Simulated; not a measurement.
**BiPt: stress in a strained cell**

Aim: deform BiPt (equal xx and yy strain of +2 %) and compute stress, forces and field gradients with LAPW, PAW and all-electron datasets made for the crystal.

Method: DFT LDA, scalar-relativistic.

### 1 Starting point

The structure is hexagonal, space group P6_3/mmc (No. 194). Conventional cell: a = 4.315 Å, b = 4.315 Å, c = 5.490 Å, α = 90.00°, β = 90.00°, γ = 120.00°. Bi (site symmetry -6m2) has 6 Pt at 2.84 Å in its first shell of neighbours. Pt (site symmetry -3m) has 2 Pt at 2.75 Å and 6 Bi at 2.84 Å in its first shell of neighbours.

Coordinates:

```xyz
4
Lattice="4.3150 0.0000 0.0000 -2.1575 3.7369 0.0000 0.0000 0.0000 5.4900" Properties=species:S:1:pos:R:3 pbc="T T T"
Bi    0.0000    2.4913    1.3725
Bi    2.1575    1.2456    4.1175
Pt    0.0000    0.0000    0.0000
Pt    0.0000    0.0000    2.7450
```

Atoms are numbered in the order of the input: Bi1, Bi2, Pt3, Pt4.

### 2 After the deformation

Space group P6_3/mmc before, P6_3/mmc after.

### 3 All-electron LAPW

input.yaml reads:

```yaml
crystal:
  lattice:
    - [4.401300169, 0.0, 0.0]
    - [-2.2006500846, 3.811637756, 0.0]
    - [0.0, 0.0, 5.49]
  atoms:
    - { symbol: Bi, position: [0.3333333333, 0.6666666667, 0.25] }
    - { symbol: Bi, position: [0.6666666667, 0.3333333333, 0.75] }
    - { symbol: Pt, position: [0.0, 0.0, 0.0] }
    - { symbol: Pt, position: [0.0, 0.0, 0.5] }
kpoints:
  mp_grid: { grid: [9, 9, 6] }
  band_path:
    path:
      - [0.0, 0.0, 0.0]
      - [0.5, 0.0, 0.0]
      - [0.3333333333, 0.3333333333, 0.0]
      - [0.0, 0.0, 0.0]
      - [0.0, 0.0, 0.5]
      - [0.5, 0.0, 0.5]
      - [0.3333333333, 0.3333333333, 0.5]
      - [0.0, 0.0, 0.5]
      - [0.5, 0.0, 0.5]
    npoints: 5
scf:
  occupations: { method: fermi_dirac, width: 0.05 }
hamiltonian:
  xc: lda
  pseudopotentials: { kind: all_electron, lapw: { basis_error: 0.0005 } }
output:
  forces: true
  stress: true
  eigenvalues: true
```

Launch:

```sh
> dft run input.yaml --threads 1 --pin off --max-ram 4096MiB --backend cpu --events-out ev --progress --plain --runs-dir out
```

Standard output, shortened:

```text
LAPW: plane waves up to 8.833 Å⁻¹, error target 5.0e-4 eV per atom; small_component_spin mean_spin; Pt in spheres of 1.372 Å, 42 of its electrons in bands, Dirac shells []; Bi in spheres of 1.381 Å, 47 of its electrons in bands, Dirac shells []
[...]
Pseudopotentials: kind: all_electron
Pseudopotential: Bi, LAPW, valence charge 47, Koelling and Harmon's equation, gaussian nucleus
Pseudopotential: Pt, LAPW, valence charge 42, Koelling and Harmon's equation, gaussian nucleus
Functional definition: SPW92
[...]
Crystal: 4 atoms, lattice volume = 92.101 Å³
Basis set: ecut = 297.28075266974844 eV, 1083 PW (Γ), exchange–correlation at level 2
Bands: 107, of which v1, the nominal top of the filled ones, is band 89 counted from 1 (88 counted from 0)
Symmetry: 24 space group operations
Space group: P63/mmc (ITA 194), of the structure as read, at distance tolerance 4.5e-5 Å
k-points: 48 of 486
[...]
SCF iter   1: F=—  HF=-2172151.450841 eV  |F-HF|=—  |Δ(HF+E_count)|=         —  Δρ=1.90e-2  dr2=2.41e-1  ethr=1.35e-4  ⟨swp⟩=3.0  Hψ=30914  notcnv=0
[...]
the basis was enlarged: its passes take 843.7 KiB over the memory plan, 1 of 1 planned eigensolver slots
[...]
SCF iter   7: F=-2172150.991627 eV  HF=-2172150.991627 eV  |F-HF|=1.07e-8  |Δ(HF+E_count)|=   2.64e-6  Δρ=1.44e-5  dr2=9.59e-8  ethr=5.01e-10  ⟨swp⟩=2.0  Hψ=14835  notcnv=0
[...]
NSCF: frozen V_eff on 41 k-points
SCF converged after 7 iterations
Free energy (F): -2172150.991627 eV
[...]
E sigma→0 (E₀):  -2172150.981874 eV
Entropy (-TS):   -0.019506 eV (-4.877 meV/atom)
Fermi energy:    19.677554 eV
[...]
--- Forces (eV/Å), atoms counted from 1 ---
  atom   1  Bi    -0.00000000    -0.00000000    -0.00000000
  atom   2  Bi     0.00000000     0.00000000     0.00000000
  atom   3  Pt    -0.00000000     0.00000000     0.00000000
  atom   4  Pt     0.00000000    -0.00000000     0.00000000
[...]
--- Stress (GPa, compression-positive) ---
       -4.809057       0.000000       0.000000
        0.000000      -4.809057      -0.000000
        0.000000      -0.000000      -4.482848
  P = ⅓ Tr σ = -4.7003 GPa (-47.003 kbar)
--- Band table (eV; the first three rows and the last of 48) ---
[...]
```

Wall time 80 s (1 thread of Intel Xeon 6975P-C (Granite Rapids), shared host); peak memory 1 GiB.

Read from it: pressure -4.70 GPa; no gap.

### 4 PAW on the default files

input.yaml reads:

```yaml
crystal:
  lattice:
    - [4.401300169, 0.0, 0.0]
    - [-2.2006500846, 3.811637756, 0.0]
    - [0.0, 0.0, 5.49]
  atoms:
    - { symbol: Bi, position: [0.3333333333, 0.6666666667, 0.25] }
    - { symbol: Bi, position: [0.6666666667, 0.3333333333, 0.75] }
    - { symbol: Pt, position: [0.0, 0.0, 0.0] }
    - { symbol: Pt, position: [0.0, 0.0, 0.5] }
kpoints:
  mp_grid: { grid: [9, 9, 6] }
scf:
  occupations: { method: fermi_dirac, width: 0.05 }
hamiltonian:
  xc: lda
  pseudopotentials: { kind: paw }
output:
  forces: true
  stress: true
  eigenvalues: true
  efg: { contact_densities: true }
```

Launch:

```sh
> dft run input.yaml --threads 1 --pin off --max-ram 4096MiB --backend cpu --events-out ev --progress --plain --runs-dir out
```

Standard output, shortened:

```text
Pt, Bi: output.efg is read without spin–orbit coupling, which moves field gradients at and beside such atoms by some per cent and up to a factor of two; PAW files take it under magnetization.noncollinear and magnetization.spin_orbit
[...]
Pseudopotentials: kind: paw
Pseudopotential: Bi, paw, valence charge 15, recommended cutoff 420 eV (normal)
Pseudopotential: Pt, paw, valence charge 18, recommended cutoff 420 eV (normal)
[... 1 set-up line as earlier in the session ...]
[...]
Crystal: 4 atoms, lattice volume = 92.101 Å³
Basis set: ecut = 420 eV, 1825 PW (Γ)
Bands: 40, of which v1, the nominal top of the filled ones, is band 33 counted from 1 (32 counted from 0)
[... 2 set-up lines as earlier in the session ...]
k-points: 48 of 486
[...]
--- Stress (GPa, compression-positive) ---
       -4.832698       0.000000       0.000000
        0.000000      -4.832698      -0.000000
        0.000000      -0.000000      -4.496581
  P = ⅓ Tr σ = -4.7207 GPa (-47.207 kbar)
--- PAW observables at the nuclei: V_zz in 10²¹ V/m², potentials from the cell's mean, atoms counted from 1 ---
  atom   1  Bi V_zz =    +2.207018   η = 0.0000   by run symmetry: allowed
            electrostatic potential = -17837.178218 V   contact ρ = 17837455.267372 e/Å³
  atom   2  Bi V_zz =    +2.207018   η = 0.0000   by run symmetry: allowed
            electrostatic potential = -17837.178218 V   contact ρ = 17837455.267372 e/Å³
  atom   3  Pt V_zz =   -12.329546   η = 0.0000   by run symmetry: allowed
            electrostatic potential = -16120.708690 V   contact ρ = 12038611.273925 e/Å³
  atom   4  Pt V_zz =   -12.329546   η = 0.0000   by run symmetry: allowed
            electrostatic potential = -16120.708690 V   contact ρ = 12038611.273925 e/Å³
--- Band table (eV; the first three rows and the last of 48) ---
[...]
```

Run time: 5.8 s. Hardware: 1 thread of Intel Xeon 6975P-C (Granite Rapids), shared host; peak memory 0.56 GiB.

This run gives: pressure -4.72 GPa; no gap; Vzz Bi1 2.21 (η = 0.00), Pt3 -12.33 (η = 0.00) (10²¹ V/m²).

### 5 Datasets made for this crystal

input.yaml: that of step 4 with these lines changed.

```diff
@@ -16,3 +16,3 @@
   xc: lda
-  pseudopotentials: { kind: paw }
+  pseudopotentials: { kind: all_electron, datasets: crystal }
 output:
```

Launch:

```sh
> dft run input.yaml --threads 1 --pin off --max-ram 4096MiB --backend cpu --events-out ev --progress --plain --runs-dir out
```

Standard output, shortened:

```text
[...]
band count auto-derived: 31 (N_el = 50.0; filled up to band 25; 30 by the electrons, moments and atoms)
Pt, Bi: output.efg is read without spin–orbit coupling, which moves field gradients at and beside such atoms by some per cent and up to a factor of two; PAW files take it under magnetization.noncollinear and magnetization.spin_orbit
[...]
[... 1 set-up line as earlier in the session ...]
Pseudopotential: Bi, paw, valence charge 15, recommended cutoff 260 eV (normal), Koelling and Harmon's equation, gaussian nucleus
Pseudopotential: Pt, paw, valence charge 18, recommended cutoff 260 eV (normal), Koelling and Harmon's equation, gaussian nucleus
[... 1 set-up line as earlier in the session ...]
[...]
Crystal: 4 atoms, lattice volume = 92.101 Å³
Basis set: ecut = 260 eV, 885 PW (Γ)
Bands: 31, of which v1, the nominal top of the filled ones, is band 25 counted from 1 (24 counted from 0)
[...]
       -4.809358       0.000000       0.000000
        0.000000      -4.809358      -0.000000
        0.000000      -0.000000      -4.482914
  P = ⅓ Tr σ = -4.7005 GPa (-47.005 kbar)
  It holds what live shells' own plane waves past their cutoff add
--- PAW observables at the nuclei: V_zz in 10²¹ V/m², potentials from the cell's mean, atoms counted from 1 ---
  atom   1  Bi V_zz =    +2.373533   η = 0.0000   by run symmetry: allowed
            electrostatic potential = -17830.133143 V   contact ρ = 17824280.177195 e/Å³
  atom   2  Bi V_zz =    +2.373533   η = 0.0000   by run symmetry: allowed
            electrostatic potential = -17830.133143 V   contact ρ = 17824280.177195 e/Å³
  atom   3  Pt V_zz =   -12.615865   η = 0.0000   by run symmetry: allowed
            electrostatic potential = -16114.249940 V   contact ρ = 12031250.396396 e/Å³
  atom   4  Pt V_zz =   -12.615865   η = 0.0000   by run symmetry: allowed
            electrostatic potential = -16114.249940 V   contact ρ = 12031250.396396 e/Å³
--- Band table (eV; the first three rows and the last of 48) ---
[...]
```

Wall time 18 s (1 thread of Intel Xeon 6975P-C (Granite Rapids), shared host); peak memory 0.93 GiB.

Read from it: pressure -4.70 GPa; no gap; Vzz Bi1 2.37 (η = 0.00), Pt3 -12.62 (η = 0.00) (10²¹ V/m²).

### 6 Stress and forces compared

Stress (GPa, compression positive):

| method | xx | yy | zz | yz | xz | xy |
| --- | --- | --- | --- | --- | --- | --- |
| LAPW | -4.81 | -4.81 | -4.48 | 0.00 | 0.00 | 0.00 |
| PAW | -4.83 | -4.83 | -4.50 | 0.00 | 0.00 | 0.00 |
| crystal datasets | -4.81 | -4.81 | -4.48 | 0.00 | 0.00 | 0.00 |

```
          method  pressure (GPa)  Vzz Bi1 (10²¹ V/m²)  Vzz Pt3 (10²¹ V/m²)  SCF cycles, by the record's count
            LAPW           -4.70                    –                    –                                  7
             PAW           -4.72                 2.21               -12.33                                  6
crystal datasets           -4.70                 2.37               -12.62                                 11
```

### 7 Outcome

| quantity | value |
| --- | --- |
| pressure | LAPW -4.70, PAW -4.72, crystal datasets -4.70 GPa |
| largest shear or deviatoric stress (LAPW) | 0.22 GPa |

**Reading.** The largest part of the stress beyond the pressure is 0.22 GPa in size, in the zz component; the atoms are carried along and not relaxed. No run of the undeformed cell stands beside it, so pressure and stress hold what the given cell had before the change, as far as its symmetry allows. PAW: stress within 0.03 GPa of LAPW. Crystal datasets: stress within 0.01 GPa of LAPW. Spin-orbit coupling is left out, though the cell holds Bi; in elements this heavy it can shift bands and gaps by tenths of an eV.
